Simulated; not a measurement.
# CH₇PSSn: reading failed and doubtful runs

3 inputs were typed for CH₇PSSn. Each is run as it stands; the log then has to tell whether the result can be used.

Program: an electronic-structure code, Gaussian basis. Level of theory: the settings change from run to run. These are calculated values, not measurements.

## Step 1: The relaxed structure

The structure was relaxed beforehand with PBE0-D4 in a triple-zeta def2 set. Sn takes a core potential in def2 sets; no spin-orbit term is included.

SMILES `PS[CH2][SnH3]`, 11 atoms, charge 0, spin multiplicity 1.

Atoms are counted from 1 here; the program's logs count them from 0.

Bond lengths: P1–S2 2.107 Å, P1–H5 1.420 Å, P1–H6 1.419 Å, S2–C3 1.814 Å, C3–Sn4 2.157 Å, C3–H7 1.090 Å, C3–H8 1.092 Å, Sn4–H9 1.707 Å, Sn4–H10 1.706 Å, Sn4–H11 1.711 Å. Angles: S2–P1–H5 99.1°, S2–P1–H6 97.3°, H5–P1–H6 93.5°, P1–S2–C3 100.0°, S2–C3–Sn4 113.2°, S2–C3–H7 110.4°, S2–C3–H8 105.2°, Sn4–C3–H7 111.7°, Sn4–C3–H8 108.4°, H7–C3–H8 107.7°, C3–Sn4–H9 108.0°, C3–Sn4–H10 108.7°, C3–Sn4–H11 110.7°, H9–Sn4–H10 109.7°, H9–Sn4–H11 109.8°, H10–Sn4–H11 109.9°.

## Step 2: Try 1

in.yaml

```yaml
crystal:
  periodic: [false, false, false]
  atoms:
    - {symbol: P, position_ang: [-1.815821, 1.240709, 0.360274]}
    - {symbol: S, position_ang: [0.191227, 1.357680, 0.989182]}
    - {symbol: C, position_ang: [0.643422, -0.398402, 0.932148]}
    - {symbol: Sn, position_ang: [0.866545, -1.153437, -1.075716]}
    - {symbol: H, position_ang: [-1.792216, 2.235056, -0.652889]}
    - {symbol: H, position_ang: [-2.360501, 2.119894, 1.331960]}
    - {symbol: H, position_ang: [-0.066563, -0.991652, 1.508323]}
    - {symbol: H, position_ang: [1.611470, -0.460326, 1.433716]}
    - {symbol: H, position_ang: [2.304398, -0.504048, -1.726691]}
    - {symbol: H, position_ang: [-0.468209, -0.640200, -2.005160]}
    - {symbol: H, position_ang: [0.951550, -2.862275, -1.074646]}
basis:
  gaussian: {orbitals: def2-TZVP}
total_charge: -3
magnetization: {spin_polarized: true, initial_magnetization: 1}
hamiltonian: {xc: {name: revPBE0}}
```

Started as:

```sh
> dft run in.yaml --threads 4 --pin off --events-out ev --progress --plain --max-ram 10444MiB
```

Standard output:

```text
Functional definition: revPBE0
  name "revPBE0"
  cite "Zhang & Yang, Phys. Rev. Lett. 80, 890 (1998) doi:10.1103/PhysRevLett.80.890"
  cite "Adamo & Barone, J. Chem. Phys. 110, 6158 (1999) doi:10.1063/1.478522"
  cite "Perdew, Burke & Ernzerhof, Phys. Rev. Lett. 77, 3865 (1996) doi:10.1103/PhysRevLett.77.3865"
  parameter a = 0.25
  parameter kappa = 1.245
  parameter beta = 0.06672455060314922
  exchange = (1 - a)*pbe_x(kappa = kappa, mu = beta*pi^2/3) + a*exact_x
  correlation = pbe_c(beta = beta)
1502 factors; their error is unknown
mean field evaluation 1: about -27063.4699 eV, gradient 5.8e1 eV
mean field evaluation 2: about -26836.1148 eV, gradient 1.7e2 eV
mean field evaluation 4: about -27088.0263 eV, gradient 1.5e1 eV
mean field evaluation 8: about -27089.8639 eV, gradient 6.5e-1 eV
mean field evaluation 16: about -27090.0045 eV, gradient 3.4e-2 eV
mean field evaluation 32: about -27090.0047 eV, gradient 1.4e-4 eV
mean field evaluation 64: about -27089.6646 eV, gradient 1.3e0 eV
mean field -27090.00468493 eV, -995.5393099065 hartree, gradient 2.2e-5 eV, S^2 1.200154; 10 other end points of the search recorded, 0 dependent functions left out
reference -27090.00472746 eV, -995.5393114696 hartree; 35, 34 occupied and 162, 163 virtual orbitals, 1502 factors
Total energy: -27090.00472746 eV, -995.5393114696 hartree
```

Wall time 32 s (4 threads of Arm Neoverse V1, shared host); peak memory 1.1 GiB.

Diagnosis: The run converged, but a converged run isn't a right one. The charge is far from anything that the molecule holds. The typed spin has to follow the charge. It asks for charge -3; the species has 0. Its energy belongs to another ion. To mend it, type the charge that the molecule really has.

## Step 3: Try 2

in.yaml

```yaml
crystal:
  periodic: [false, false, false]
  atoms:
    - {symbol: P, position_ang: [-1.089493, 0.744425, 0.216165]}
    - {symbol: S, position_ang: [0.114736, 0.950376, 0.692428]}
    - {symbol: C, position_ang: [0.450395, -0.278881, 0.652504]}
    - {symbol: Sn, position_ang: [0.519927, -0.807406, -0.645430]}
    - {symbol: H, position_ang: [-1.254552, 1.341033, -0.391733]}
    - {symbol: H, position_ang: [-1.652350, 1.271937, 0.799176]}
    - {symbol: H, position_ang: [-0.046594, -0.694156, 0.904994]}
    - {symbol: H, position_ang: [0.966882, -0.276196, 1.003601]}
    - {symbol: H, position_ang: [1.613079, -0.352834, -1.208683]}
    - {symbol: H, position_ang: [-0.280926, -0.384120, -1.203096]}
    - {symbol: H, position_ang: [0.666085, -2.003593, -0.752252]}
basis:
  gaussian: {orbitals: def2-SVP, fitting: {mean_field: def2-universal-jkfit}, point_charges: [{charge: -1.00, position_ang: [5.154, 0.111, -0.504]}]}
total_charge: 1
magnetization: {spin_polarized: true, initial_magnetization: 1}
hamiltonian: {xc: {name: revPBE}, dispersion: d3bj}
accuracy: high
```

Same command.

Standard output:

```text
Functional definition: revPBE
  name "revPBE"
  cite "Zhang & Yang, Phys. Rev. Lett. 80, 890 (1998) doi:10.1103/PhysRevLett.80.890"
  cite "Perdew, Burke & Ernzerhof, Phys. Rev. Lett. 77, 3865 (1996) doi:10.1103/PhysRevLett.77.3865"
  parameter kappa = 1.245
  parameter beta = 0.06672455060314922
  exchange = pbe_x(kappa = kappa, mu = beta*pi^2/3)
  correlation = pbe_c(beta = beta)
675 factors; integrals over basis functions are off by at most 1.3e-1 eV
mean field evaluation 1: about -26962.1212 eV, gradient 8.6e1 eV
mean field evaluation 2: about -26906.6005 eV, gradient 1.4e2 eV
mean field evaluation 4: about -26993.1296 eV, gradient 1.5e1 eV
mean field evaluation 8: about -26994.3981 eV, gradient 2.2e-1 eV
mean field evaluation 16: about -26994.3884 eV, gradient 2.9e-4 eV
mean field evaluation 32: about -26993.7919 eV, gradient 2.3e0 eV
mean field -26994.38836313 eV, -992.0254748913 hartree, gradient 8.7e-8 eV, S^2 0.751785; 3 other end points of the search recorded, 0 dependent functions left out
reference -26994.38836770 eV, -992.0254750595 hartree; 33, 32 occupied and 78, 79 virtual orbitals, 675 factors
Total energy: -26995.40467767 eV, -992.0628237618 hartree
```

Wall time 5 s (4 threads of Arm Neoverse V1, shared host).

**Diagnosis.** The run converged, but a converged run isn't a right one. The geometry is squeezed well below its size. The shortest distance is 0.62 Å (C3–H8), against 1.09 Å in the relaxed molecule. It also asks for charge 1 and multiplicity 2, another species or state than the molecule above. Its energy is no property of the relaxed molecule. Cure: use the relaxed coordinates, and remove the point charge, and set charge and spin to those of the species named.

## Step 4: Try 3

in.yaml

```yaml
crystal:
  periodic: [false, false, false]
  atoms:
    - {symbol: P, position_ang: [-1.815821, 1.240709, 0.360274]}
    - {symbol: S, position_ang: [0.191227, 1.357680, 0.989182]}
    - {symbol: C, position_ang: [0.643422, -0.398402, 0.932148]}
    - {symbol: Sn, position_ang: [0.866545, -1.153437, -1.075716]}
    - {symbol: H, position_ang: [-1.792216, 2.235056, -0.652889]}
    - {symbol: H, position_ang: [-2.360501, 2.119894, 1.331960]}
    - {symbol: H, position_ang: [-0.066563, -0.991652, 1.508323]}
    - {symbol: H, position_ang: [1.611470, -0.460326, 1.433716]}
    - {symbol: H, position_ang: [2.304398, -0.504048, -1.726691]}
    - {symbol: H, position_ang: [-0.468209, -0.640200, -2.005160]}
    - {symbol: H, position_ang: [0.951550, -2.862275, -1.074646]}
basis:
  gaussian: {orbitals: def2-TZVP, point_charges: [{charge: -1.00, position_ang: [6.645, -0.917, -0.611]}]}
hamiltonian: {xc: {name: PBE1PBE}}
accuracy: high
output: {forces: true}
```

Launched as before.

Standard output:

```text
Error: YAML parse error: error: line 17 column 19: hamiltonian.xc: no functional is named "PBE1PBE"; the names, which are not case-sensitive, are SVWN5, SPW92, PBE, PBE0, PBEsol, revPBE, revPBE0, RPBE, rPW86-PBE, HSE06, wPBEh, LC-wPBE, HISS, HF, BLYP, B3LYP, B3LYP5, BHLYP, CAM-B3LYP, r2SCAN, r2SCANh, r2SCAN0, r2SCAN50, B97, wB97, wB97X, wB97X-V, B97M-V, wB97M-V, B2PLYP, B2GP-PLYP, PBE0-DH, PBE-QIDH
  --> <input>:17:19
   |
15 | basis:
16 |   gaussian: {orbitals: def2-TZVP, point_charges: [{charge: -1.00, position_ang: [6.…
17 | hamiltonian: {xc: {name: PBE1PBE}}
   |                   ^ hamiltonian.xc: no functional is named "PBE1PBE"; the names, which are not case-sensitive, are SVWN5, SPW92, PBE, PBE0, PBEsol, revPBE, revPBE0, RPBE, rPW86-PBE, HSE06, wPBEh, LC-wPBE, HISS, HF, BLYP, B3LYP, B3LYP5, BHLYP, CAM-B3LYP, r2SCAN, r2SCANh, r2SCAN0, r2SCAN50, B97, wB97, wB97X, wB97X-V, B97M-V, wB97M-V, B2PLYP, B2GP-PLYP, PBE0-DH, PBE-QIDH
18 | accuracy: high
19 | output: {forces: true}
   |
```

It took 0.05 s on 4 threads of Arm Neoverse V1, shared host.

What is wrong: Refused before any calculation. The method's name isn't one that the program takes here. To mend it, name a functional that the program knows, and remove the point charge.

## Step 5: Summary

```
try              level      ended                                                    cause    time
  1  revPBE0/def2-TZVP  converged  the charge is far from anything that the molecule holds    32 s
  2    revPBE/def2-SVP  converged             the geometry is squeezed well below its size     5 s
  3  PBE1PBE/def2-TZVP    refused  the method's name isn't one that the program takes here  0.05 s
```

2 converged, 1 refused. A refusal costs next to no computing time. The dangerous case is the input that converges on a wrong geometry, charge, spin, basis or grid: often only a look at the input shows it.

A small anion of this charge may not be bound in the gas phase; the finite basis can hold electrons that would leave.
